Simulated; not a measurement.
# ScTiSe4: one candidate of a structure search

Aim: relax a trial structure of ScTiSe4 and see where it ends.

Program: an electronic-structure code. Level of theory: DFT PBE, scalar-relativistic, plane waves, PAW. These are calculated values, not measurements.

## 1. The structure to begin with

Symmetry: F-43m, No. 216, cubic system. Conventional cell: a = 8.609 Å, b = 8.609 Å, c = 8.609 Å, α = 90.00°, β = 90.00°, γ = 90.00°. Around Sc (site symmetry -43m) lie 12 Se at 3.57 Å and 4 Ti at 3.73 Å. Ti (site symmetry -43m) has 12 Se at 3.57 Å and 4 Sc at 3.73 Å in its first shell of neighbours. Se (site symmetry 3m) has 6 Se at 3.04 to 3.05 Å and 3 Ti at 3.57 Å and 3 Sc at 3.57 Å in its first shell of neighbours.

As a file:

```
CELL_PARAMETERS angstrom
0.00000 4.30435 4.30435
4.30435 0.00000 4.30435
4.30435 4.30435 0.00000
ATOMIC_POSITIONS crystal
Sc 0.75000 0.75000 0.75000
Ti 0.50000 0.50000 0.50000
Se 0.62482 0.12506 0.12506
Se 0.12506 0.62482 0.12506
Se 0.12506 0.12506 0.62482
Se 0.12506 0.12506 0.12506
```

Recipe of the guess: species swapped into a database cell of ZrNbFe4 (F-43m, No. 216), with Sc on the Zr sites, Ti on the Nb sites and Se on the Fe sites. Its size is a rough estimate.

## 2. A first look at the guess

input.yaml reads:

```yaml
crystal:
  lattice:
    - [0.0, 4.30435046, 4.30435046]
    - [4.30435046, 0.0, 4.30435046]
    - [4.30435046, 4.30435046, 0.0]
  atoms:
    - { symbol: Sc, position: [0.75, 0.75, 0.75] }
    - { symbol: Ti, position: [0.5, 0.5, 0.5], spin: 1.0 }
    - { symbol: Se, position: [0.62482239, 0.1250592, 0.1250592] }
    - { symbol: Se, position: [0.1250592, 0.62482239, 0.1250592] }
    - { symbol: Se, position: [0.1250592, 0.1250592, 0.62482239] }
    - { symbol: Se, position: [0.1250592, 0.1250592, 0.1250592] }
basis:
  ecutwfc: 420
kpoints:
  mp_grid: { grid: [4, 4, 4] }
hamiltonian:
  xc: pbe
scf:
  occupations: { method: gaussian, width: 0.1 }
  lower_state_search: "off"
output:
  forces: true
  stress: true
  eigenvalues: true
  populations: true
magnetization:
  spin_polarized: true
```

Launch:

```
dft run input.yaml --threads 1 --pin off --max-ram 2560MiB --backend cpu --events-out ev --progress --plain --runs-dir out
```

The log of the run, shortened:

```text
[...]
SCF converged after 20 iterations
Magnetization: 3.4627 μB (45.2314 up, 41.7686 down)
Absolute magnetization: 3.9522 μB (∫|ρ↑−ρ↓|, with the PAW one-centre terms)
Spin contamination: 0.1793 ħ² per cell (⟨S²⟩ above its minimum at these occupations)
Per-site moments (μB) at R_I (Å): [(0.7999177901820106, 1.4722672113650057), (2.181161981178872, 1.4721404358861727), (-0.041683294076450744, 1.2549049723121264), (-0.04168329407645098, 1.2549049723121264), (-0.041683294076451105, 1.2549049723121264), (-0.04168329407645043, 1.2549049723121264)]
Free energy (F): -26508.879564 eV
[...]
E sigma→0 (E₀):  -26508.858862 eV
Entropy (-TS):   -0.041404 eV (-6.901 meV/atom)
Fermi energy:    8.303064 eV
[...]
--- Forces (eV/Å), atoms counted from 1 ---
  atom   1  Sc    -0.00000000     0.00000000    -0.00000000
  atom   2  Ti     0.00000000    -0.00000000     0.00000000
  atom   3  Se     0.04814712    -0.04814712    -0.04814712
  atom   4  Se    -0.04814712     0.04814712    -0.04814712
  atom   5  Se    -0.04814712    -0.04814712     0.04814712
  atom   6  Se     0.04814712     0.04814712     0.04814712
[...]
--- Stress (GPa, compression-positive) ---
       -7.215804       0.000000       0.000000
        0.000000      -7.215804      -0.000000
        0.000000      -0.000000      -7.215804
  P = ⅓ Tr σ = -7.2158 GPa (-72.158 kbar)
--- Band table (eV; the first three rows and the last of 16) ---
[...]
--- Löwdin populations: 6 sites ---
  site symbol       q [e]    m [muB]
     0     Sc     10.2323     1.0346
     1     Ti     11.3352     2.5085
     2     Se     16.2649    -0.0571
     3     Se     16.2649    -0.0571
     4     Se     16.2649    -0.0571
     5     Se     16.2649    -0.0571
  spilling = 0.004288 (of n_electrons = 87.000000)
```

Run time: 50 s. Hardware: 1 thread of Intel Xeon at 2.50GHz (Skylake/Cascade Lake), shared host; peak memory 0.5 GiB.

Per atom:

```tsv
atom	moment in the atom's sphere (μB)	Löwdin electrons
Sc1	0.80	10.23
Ti2	2.18	11.34
Se3	-0.04	16.26
Se4	-0.04	16.26
Se5	-0.04	16.26
Se6	-0.04	16.26
```

The Löwdin counts miss 0.37 of the 87 electrons, which the atomic orbitals do not span, so they are no charges.

The probe gives pressure -7.2 GPa, largest force 0.08 eV/Å, gap on this mesh none (metal). A guess like this is first relaxed loosely on the coarse mesh.

## 3. Rough relaxation on the coarse mesh

input.yaml: that of step 2 with these lines changed.

```diff
@@ -28 +28,6 @@
   spin_polarized: true
+relax:
+  adjacent_minimum: "off"
+  f_tol: 0.04
+  max_steps: 70
+  cell: { stress_tol: 0.4 }
```

Launch:

```
dft run input.yaml --threads 1 --pin off --max-ram 2560MiB --backend cpu --events-out ev --progress --plain --runs-dir out
```

The log of the run:

```text
Warning: RAYON_NUM_THREADS=1 ignored (pool sized by the plan → 1); use --threads N
Engine: dft, x86_64-unknown-linux-gnu
Pseudopotentials: kind: paw
Pseudopotential: Sc, paw, valence charge 11, recommended cutoff 420 eV (normal), Sc.paw
Pseudopotential: Ti, paw, valence charge 12, recommended cutoff 420 eV (normal), Ti.paw
Pseudopotential: Se, paw, valence charge 16, recommended cutoff 420 eV (normal), Se.paw
Functional definition: PBE
  parameter kappa = 0.804
  parameter beta = 0.06672455060314922
  exchange = pbe_x(kappa = kappa, mu = beta*pi^2/3)
  correlation = pbe_c(beta = beta)
Crystal: 6 atoms, lattice volume = 159.497 Å³
Basis set: ecut = 420 eV, 3119 PW (Γ), exchange–correlation on 90×90×90 points (8 copies of the dense FFT grid, shifted against one another)
Bands: 53, of which v1, the nominal top of the filled ones, is band 44 counted from 1 (43 counted from 0)
Symmetry: 24 space group operations
Space group: F-43m (ITA 216), of the structure as read, at distance tolerance 5.4e-5 Å
Magnetic group: BNS 216.74 (UNI 1576), of the structure as read, at distance tolerance 5.4e-5 Å
k-points: 8 of 64 (time reversal used)
Non-local potential: Sc, projectors of the file, l = 0: 3, l = 1: 2, l = 2: 3, l = 3: 1
Non-local potential: Ti, projectors of the file, l = 0: 3, l = 1: 2, l = 2: 3, l = 3: 1
Non-local potential: Se, projectors of the file, l = 0: 2, l = 1: 2, l = 2: 3, l = 3: 1
PAW form: soft (Blöchl's): semilocal exchange-correlation on the pseudo side does not see the compensation charge
PAW one-centre angular grid: Sc, 590 points (default); XC on 64 Gauss nodes
PAW one-centre angular grid: Ti, 590 points (default); XC on 64 Gauss nodes
PAW one-centre angular grid: Se, 590 points (default); XC on 64 Gauss nodes
Initial density: superposition of atomic densities (chi_scale 0.1, normalization cell, long waves kept (reshape's long-wave potential 0.01 eV rms))
Starting moments: Σ|m| = 1 μB on 1 of 6 sites
Initial wavefunctions: pseudopotential atomic-orbital guess
Functional: x = pbe(κ = 0.804, μ = 0.2195149727645171), c = pbe(β = 0.06672455060314922)
SCF iter   1: F=—  HF=-26515.401577 eV  |F-HF|=—  |Δ(HF+E_count)|=         —  Δρ=1.14e-1 (↑1.14e-1 ↓6.77e-2)  dr2=1.23e2  dr2_m=1.04e0  M=2.151 μB ∫|m|=2.620 μB  β_m=1.00  ethr=3.10e-3  ⟨swp⟩=5.4  Hψ=2499  notcnv=0
preconditioner: auto → Kerker (q_TF=auto, 2.466 Å⁻¹)  [metal: Δε(μ)=0.014 eV  Ē_g=5.185 eV  σ=0.100 eV  W_gap=0.08  n_scr=50 (ndim 8)  ℏωp=16.4 eV  f_vac=0.000  D(μ)=5.62/eV (n_scr^D=50)]
spin=Collinear: Kerker preconditioning applied to the charge; magnetization (m = ρ↑ − ρ↓) channel mixes plain (no charge-response kernel on spin).
SCF iter   2: F=—  HF=-26513.789226 eV  |F-HF|=—  |Δ(HF+E_count)|=    1.61e0  Δρ=9.42e-2 (↑9.42e-2 ↓4.71e-2)  dr2=5.35e1  dr2_m=2.02e0  M=-0.508 μB ∫|m|=0.730 μB  β_m=0.30  ethr=3.10e-3  ⟨swp⟩=3.6  Hψ=1867  notcnv=0  defer=42
SCF iter   3: F=—  HF=-26509.420457 eV  |F-HF|=—  |Δ(HF+E_count)|=    4.37e0  Δρ=4.75e-2 (↑4.75e-2 ↓1.92e-2)  dr2=9.74e0  dr2_m=4.73e-1  M=0.649 μB ∫|m|=0.813 μB  β_m=0.30  ethr=3.10e-3  ⟨swp⟩=3.4  Hψ=1873  notcnv=0  defer=35
SCF iter   4: F=—  HF=-26508.770708 eV  |F-HF|=—  |Δ(HF+E_count)|=   6.50e-1  Δρ=1.22e-2 (↑1.22e-2 ↓1.16e-2)  dr2=1.11e0  dr2_m=4.63e-2  M=1.476 μB ∫|m|=1.586 μB  β_m=1.00  ethr=3.10e-3  ⟨swp⟩=3.8  Hψ=1779  notcnv=0  defer=34
SCF iter   5: F=—  HF=-26509.359183 eV  |F-HF|=—  |Δ(HF+E_count)|=   5.88e-1  Δρ=7.64e-2 (↑7.64e-2 ↓1.10e-2)  dr2=2.07e1  dr2_m=2.01e0  M=3.307 μB ∫|m|=3.640 μB  β_m=1.00  ethr=1.28e-3  ⟨swp⟩=3.5  Hψ=1990  notcnv=0  defer=29
SCF iter   6: F=—  HF=-26508.528385 eV  |F-HF|=—  |Δ(HF+E_count)|=   8.31e-1  Δρ=2.69e-2 (↑2.69e-2 ↓1.75e-2)  dr2=1.26e0  dr2_m=6.25e-1  M=2.712 μB ∫|m|=2.961 μB  β_m=0.30  ethr=1.28e-3  ⟨swp⟩=3.4  Hψ=2140  notcnv=0  defer=40
SCF iter   7: F=—  HF=-26508.628828 eV  |F-HF|=—  |Δ(HF+E_count)|=   1.00e-1  Δρ=2.28e-2 (↑2.28e-2 ↓9.99e-3)  dr2=5.67e-1  dr2_m=3.86e-1  M=2.800 μB ∫|m|=3.063 μB  β_m=0.30  ethr=1.28e-3  ⟨swp⟩=2.9  Hψ=1101  notcnv=0  defer=37
Mixer restart at iter 7: flushing history
spin-set hold released at iteration 7 (site moments contracting): the magnetisation degrees of freedom join the quasi-Newton model from the next iteration; the mixer history was flushed
SCF iter   8: F=—  HF=-26508.749029 eV  |F-HF|=—  |Δ(HF+E_count)|=   1.20e-1  Δρ=9.57e-3 (↑9.57e-3 ↓8.72e-3)  dr2=9.47e-1  dr2_m=2.06e-2  M=3.311 μB ∫|m|=3.667 μB  β_m=0.26  ethr=6.51e-4  ⟨swp⟩=2.6  Hψ=1057  notcnv=0  defer=37
SCF iter   9: F=—  HF=-26508.739581 eV  |F-HF|=—  |Δ(HF+E_count)|=   9.45e-3  Δρ=1.24e-2 (↑1.24e-2 ↓6.87e-3)  dr2=1.08e-1  dr2_m=1.33e-1  M=3.135 μB ∫|m|=3.408 μB  β_m=0.17  ethr=6.51e-4  ⟨swp⟩=2.8  Hψ=1035  notcnv=0  defer=35
SCF iter  10: F=—  HF=-26508.800603 eV  |F-HF|=—  |Δ(HF+E_count)|=   6.10e-2  Δρ=6.79e-3 (↑6.79e-3 ↓4.99e-3)  dr2=1.46e-2  dr2_m=4.94e-2  M=3.302 μB ∫|m|=3.611 μB  β_m=0.42  ethr=1.25e-4  ⟨swp⟩=2.0  Hψ=988  notcnv=0  defer=32
SCF iter  11: F=—  HF=-26508.873164 eV  |F-HF|=—  |Δ(HF+E_count)|=   7.26e-2  Δρ=2.24e-3 (↑2.24e-3 ↓8.62e-4)  dr2=9.76e-3  dr2_m=2.85e-3  M=3.450 μB ∫|m|=3.910 μB  β_m=0.49  ethr=1.68e-5  ⟨swp⟩=2.5  Hψ=1663  notcnv=0  defer=32
SCF iter  12: F=—  HF=-26508.876364 eV  |F-HF|=—  |Δ(HF+E_count)|=   3.20e-3  Δρ=1.14e-3 (↑1.14e-3 ↓6.52e-4)  dr2=1.08e-3  dr2_m=8.15e-4  M=3.466 μB ∫|m|=3.955 μB  β_m=0.74  ethr=1.12e-5  ⟨swp⟩=2.0  Hψ=940  notcnv=0  defer=31
SCF iter  13: F=—  HF=-26508.878290 eV  |F-HF|=—  |Δ(HF+E_count)|=   1.93e-3  Δρ=7.65e-4 (↑7.65e-4 ↓1.68e-4)  dr2=4.75e-4  dr2_m=2.24e-4  M=3.463 μB ∫|m|=3.973 μB  β_m=0.87  ethr=1.24e-6  ⟨swp⟩=2.0  Hψ=1515  notcnv=0  defer=31
SCF iter  14: F=—  HF=-26508.879382 eV  |F-HF|=—  |Δ(HF+E_count)|=   1.09e-3  Δρ=4.67e-4 (↑4.67e-4 ↓1.40e-4)  dr2=7.24e-4  dr2_m=8.07e-5  M=3.463 μB ∫|m|=3.980 μB  β_m=0.94  ethr=5.46e-7  ⟨swp⟩=2.1  Hψ=1521  notcnv=0  defer=31
SCF iter  15: F=—  HF=-26508.879498 eV  |F-HF|=—  |Δ(HF+E_count)|=   1.16e-4  Δρ=1.80e-4 (↑1.80e-4 ↓6.97e-5)  dr2=7.02e-5  dr2_m=1.54e-5  M=3.463 μB ∫|m|=3.965 μB  β_m=0.82  ethr=5.46e-7  ⟨swp⟩=2.5  Hψ=1557  notcnv=0  defer=31
SCF iter  16: F=—  HF=-26508.879562 eV  |F-HF|=—  |Δ(HF+E_count)|=   6.35e-5  Δρ=1.52e-4 (↑1.52e-4 ↓2.67e-5)  dr2=7.80e-5  dr2_m=8.81e-6  M=3.463 μB ∫|m|=3.960 μB  β_m=0.77  ethr=8.07e-8  ⟨swp⟩=2.0  Hψ=1498  notcnv=0  defer=33
SCF iter  17: F=—  HF=-26508.879562 eV  |F-HF|=—  |Δ(HF+E_count)|=   6.73e-7  Δρ=3.36e-5 (↑2.24e-5 ↓3.36e-5)  dr2=3.00e-6  dr2_m=8.09e-7  M=3.463 μB ∫|m|=3.958 μB  β_m=0.67  ethr=8.07e-8  ⟨swp⟩=2.0  Hψ=906  notcnv=0  defer=33
SCF iter  18: F=—  HF=-26508.879564 eV  |F-HF|=—  |Δ(HF+E_count)|=   1.58e-6  Δρ=1.69e-5 (↑1.69e-5 ↓7.39e-6)  dr2=6.12e-7  dr2_m=1.98e-7  M=3.463 μB ∫|m|=3.956 μB  β_m=0.84  ethr=3.44e-9  ⟨swp⟩=2.1  Hψ=1153  notcnv=0  defer=33
iter 19 did not close the SCF: its close was put off for a magnetic moment that had not settled (scf_convergence_deferred on its scf_iter line)
SCF iter  19: F=-26508.879564 eV  HF=-26508.879564 eV  |F-HF|=2.30e-8  |Δ(HF+E_count)|=   1.46e-7  Δρ=3.76e-6 (↑3.76e-6 ↓1.61e-6)  dr2=4.39e-8  dr2_m=8.12e-9  M=3.463 μB ∫|m|=3.955 μB  β_m=0.92  ethr=1.15e-10  ⟨swp⟩=6.8  Hψ=3136  notcnv=0
SCF iter  20: F=-26508.879564 eV  HF=-26508.879564 eV  |F-HF|=5.97e-9  |Δ(HF+E_count)|=   9.18e-9  Δρ=1.28e-6 (↑1.28e-6 ↓4.18e-7)  dr2=8.20e-9  dr2_m=5.06e-10  M=3.463 μB ∫|m|=3.955 μB  ethr=5.05e-11  ⟨swp⟩=2.0  Hψ=2407  notcnv=0
SCF 1 converged in 20 iterations: F = -26508.879564 eV  dr2 = 8.20e-9
relax step   1: F+E_penalty+E_count = -26508.87956408 eV  Δ(F+E_penalty+E_count) = +0.000e0 eV  max|allowed force component| = 4.815e-2 eV/Å  Δτ_max = 0.0000 Å  P = -7.216 GPa  Ω = 159.497 Å³  (20 SCF iters, dr2 threshold 1.00e-7 eV, accepted)
[... 20 lines left out ...]
relax step   2: F+E_penalty+E_count = -26509.57432782 eV  Δ(F+E_penalty+E_count) = -6.948e-1 eV  max|allowed force component| = 5.188e-2 eV/Å  Δτ_max = 0.0090 Å  P = -1.970 GPa  Ω = 137.289 Å³  energy of the carried Pulay correction = +1.808e-3 eV  (12 SCF iters, dr2 threshold 6.00e-7 eV, accepted)
[... 22 lines left out ...]
relax step   3: F+E_penalty+E_count = -26509.60020517 eV  Δ(F+E_penalty+E_count) = -2.588e-2 eV  max|allowed force component| = 9.133e-2 eV/Å  Δτ_max = 0.0170 Å  P = +0.878 GPa  Ω = 130.266 Å³  energy of the carried Pulay correction = +2.438e-3 eV  (13 SCF iters, dr2 threshold 6.00e-7 eV, accepted)
[... 16 lines left out ...]
relax step   4: F+E_penalty+E_count = -26509.60787621 eV  Δ(F+E_penalty+E_count) = -7.671e-3 eV  max|allowed force component| = 2.547e-2 eV/Å  Δτ_max = 0.0121 Å  P = -0.008 GPa  Ω = 132.281 Å³  energy of the carried Pulay correction = +2.254e-3 eV  (9 SCF iters, dr2 threshold 6.00e-7 eV, accepted)
[... 13 lines left out ...]
relax step   5: F+E_penalty+E_count = -26509.60544265 eV  Δ(F+E_penalty+E_count) = +2.434e-3 eV  max|allowed force component| = 2.552e-2 eV/Å  Δτ_max = 0.0000 Å  P = -0.008 GPa  Ω = 132.281 Å³  stress off target by 7.57e-3 GPa  SCF on the basis re-selected at this cell (its energy is not comparable with the rows above)  (7 SCF iters)
basis re-selected at this cell: Δ(F+E_penalty+E_count) = +2.434e-3 eV, ΔP = +0.000 GPa vs the last step (what re-selecting the basis moved, of the pressure what is left beyond the Pulay correction that the steps carried, after the strain that the cell walked since its last selection, with what the two solves' SCF thresholds leave and, on support functions, any second-order correction that the steps lacked; it is no measure of the basis error at this ecutwfc). The dense FFT grid was sized anew with the basis: this SCF ran on 40×40×40 points, the steps before it on 45×45×45, so part of this shift can come from that change (see relax.cell in the input reference). This SCF's stress stands 7.57e-3 GPa from its target on what of the cell is left free (relax.cell.stress_tol is 4.00e-1 GPa) and its largest allowed force component is 2.55e-2 eV/Å (relax.f_tol is 4.00e-2 eV/Å): within both
SCF converged after 7 iterations
Magnetization: 3.3495 μB (45.1748 up, 41.8252 down)
Absolute magnetization: 3.7703 μB (∫|ρ↑−ρ↓|, with the PAW one-centre terms)
Spin contamination: 0.1690 ħ² per cell (⟨S²⟩ above its minimum at these occupations)
Per-site moments (μB) at R_I (Å): [(0.694645283347367, 1.383540586333388), (2.0132404546554463, 1.3828513517085703), (-0.02412202421913337, 1.176359514116328), (-0.024122024219133238, 1.176359514116328), (-0.024122024219133766, 1.1763595141163283), (-0.02412202421913329, 1.176359514116328)]
Free energy (F): -26509.605443 eV
Harris-Foulkes:  -26509.605443 eV  (|F-HF|=2.36e-10)
Internal energy: -26509.564533 eV  (E = F + TS)
E sigma→0 (E₀):  -26509.584988 eV
Entropy (-TS):   -0.040909 eV (-6.818 meV/atom)
Fermi energy:    10.995903 eV
--- Per-component energies (eV) ---
  E_band       = -1764.523674
  E_kinetic    = 1001.349375
  E_local      = -11042.565900  (includes V_loc(G=0)·N_el)
  E_nonlocal   = -2280.979630
  E_hartree    = 5309.015113
  E_xc         = -616.467502
  E_vxc        = -640.881007  (∫ρ·V_xc dr)
  E_paw        = -9652.675254  (= ΣΔE_a)
  E_vpaw       = 580.524246  (= ΣTr[D̂ρ^β])
  E_aug_tail   = -0.002214  (compensation charges beyond the density's cutoff)
  E_ewald      = -9227.238521
  E_smearing   = -0.040909  (= −TS)
  E_closure    = 0.000000  (closes the sum)
  Σ components = -26509.605443   (vs F -26509.605443, Δ=0.00e0)
--- Forces (eV/Å), atoms counted from 1 ---
  atom   1  Sc     0.00000000    -0.00000000    -0.00000000
  atom   2  Ti    -0.00000000     0.00000000     0.00000000
  atom   3  Se    -0.02552301     0.02552301     0.02552301
  atom   4  Se     0.02552301    -0.02552301     0.02552301
  atom   5  Se     0.02552301     0.02552301    -0.02552301
  atom   6  Se    -0.02552301    -0.02552301    -0.02552301
  max |Σ_I F_I| component: 1.39e-17 eV/Å
--- Stress (GPa, compression-positive) ---
       -0.007574       0.000000       0.000000
        0.000000      -0.007574       0.000000
        0.000000       0.000000      -0.007574
  P = ⅓ Tr σ = -0.0076 GPa (-0.076 kbar)
--- Band table (eV; the first three rows and the last of 16) ---
  k-point 0 ↑: bands = ["-47.1173", "-40.0486", "-37.6932", "-37.6760", "-37.6760", "-37.6760", "-37.6534", "-37.6534", "-37.6494", "-37.6494", "-37.6494", "-37.6324", "-37.6324", "-37.6324", "-37.5483", "-37.5483", "-37.5483", "-37.5463", "-37.5463", "-37.5424", "-37.5424", "-37.5424", "-23.4032", "-23.4032", "-23.4032", "-18.6544", "-18.6544", "-18.6544", "-5.1934", "-1.4935", "-1.4935", "-1.4935", "2.8278", "5.0524", "5.0524", "5.0524", "6.2362", "6.2362", "8.8729", "10.3105", "10.3105", "10.3105", "11.5865", "11.5865", "11.9338", "11.9338", "11.9338", "11.9616", "11.9616", "11.9616", "12.5043", "12.5043", "12.9757"]
[... 3 lines left out ...]
--- Relaxed structure (4 steps of the walk, 4 accepted, 1 SCFs on fresh bases) ---
  F+E_penalty+E_count = -26509.60544265 eV   max|allowed force component| = 2.552e-2 eV/Å   (the final SCF, on the basis selected at the relaxed cell)
  cell:  # Å, volume = 132.2814 Å³
    - [-9.120715938883107e-33, 4.044110179192015, 4.044110179192014]
    - [4.044110179192015, -4.636788549934987e-33, 4.044110179192014]
    - [4.044110179192015, 4.044110179192015, -8.764039896580414e-33]
  atoms:
    - { symbol: Sc, position: [0.75, 0.75, 0.75] }
    - { symbol: Ti, position: [0.5, 0.5, 0.5] }
    - { symbol: Se, position: [0.6239722719923781, 0.12534257600254067, 0.12534257600254056] }
    - { symbol: Se, position: [0.12534257600254067, 0.6239722719923781, 0.12534257600254056] }
    - { symbol: Se, position: [0.12534257600254065, 0.12534257600254065, 0.6239722719923781] }
    - { symbol: Se, position: [0.12534257600254065, 0.12534257600254065, 0.1253425760025406] }
--- Löwdin populations: 6 sites ---
  site symbol       q [e]    m [muB]
     0     Sc     10.3488     0.9423
     1     Ti     11.4276     2.3807
     2     Se     16.1881    -0.0402
     3     Se     16.1881    -0.0402
     4     Se     16.1881    -0.0402
     5     Se     16.1881    -0.0402
  spilling = 0.005415 (of n_electrons = 87.000000)
```

Run time: 2.5 min. Hardware: 1 thread of Intel Xeon at 2.50GHz (Skylake/Cascade Lake), shared host; peak memory 0.54 GiB.

The steps of the relaxation:

```
step  E - E(step 1) (eV/cell)  largest force component (eV/Å)  pressure (GPa)  volume (Å³)
   1                   0.0000                          0.0481           -7.22       159.50
   2                  -0.6948                          0.0519           -1.97       137.29
   3                  -0.7206                          0.0913            0.88       130.27
   4                  -0.7283                          0.0255           -0.01       132.28
   5                  -0.7259                          0.0255           -0.01       132.28
```

Step 1 is the start. Step 5 repeats the geometry before it on a plane-wave basis chosen anew for that cell, so its energy need not be comparable with the rows above.

Lengths and angles in the start's conventional setting:

|  | before | after | change |
| --- | --- | --- | --- |
| a (Å) | 8.609 | 8.088 | -6.0 % |
| b (Å) | 8.609 | 8.088 | -6.0 % |
| c (Å) | 8.609 | 8.088 | -6.0 % |
| volume (Å³/atom) | 26.58 | 22.05 | -17.1 % |
| shortest distance (Å) | 3.042 | 2.852 | -6.3 % |
| space group (0.01 Å) | F-43m | F-43m | same |

The run keeps the 24 symmetry operations of the start, so it could not have lowered the symmetry.

By site:

```tsv
atom	moment in the atom's sphere (μB)	Löwdin electrons
Sc1	0.69	10.35
Ti2	2.01	11.43
Se3	-0.02	16.19
Se4	-0.02	16.19
Se5	-0.02	16.19
Se6	-0.02	16.19
```

The Löwdin counts miss 0.47 of the 87 electrons, which the atomic orbitals do not span, so they are no charges.

(Part 1 of 2 ends here.)
